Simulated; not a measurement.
The system is SrMg.

```xyz
2
Lattice="4.0517 0.0000 0.0000 -2.0258 3.5089 0.0000 0.0000 0.0000 5.5894" Properties=species:S:1:pos:R:3 pbc="T T T"
Sr    0.0000    0.0000    0.0000
Mg    2.0258    1.1696    2.7947
```

The cell comes from a database or a generator and needn't be the stable form of this composition.

Base run:

```yaml
Program: an electronic-structure code
Functional: LDA
Potentials_or_basis: all-electron LAPW, scalar-relativistic
Cutoff: 89 eV (chosen from the basis error)
Basis_error_allowed: 0.001 eV/atom
k_mesh: 8 × 8 × 5
Occupations: gaussian, width 0.05 eV
Spin: no spin polarisation
```

Its results: band gap on the k mesh none (metal or under the smearing width); pressure -1.4 GPa.

Task: The run is repeated on the same cell with these changes: functional from LDA to PBE; occupations from gaussian, width 0.05 eV to gaussian, width 0.02 eV. What comes out?

Result: Band gap on the k mesh none (metal or under the smearing width); pressure 0.1 GPa.

Wall times with 2 atoms in the input: LDA single point, 4.8 s; PBE single point, 5 s. They ran on one thread of Arm Neoverse V2. The times give a sense of scale, and aren't a controlled comparison. The hosts were shared, so the times are rough. The program was a development build.
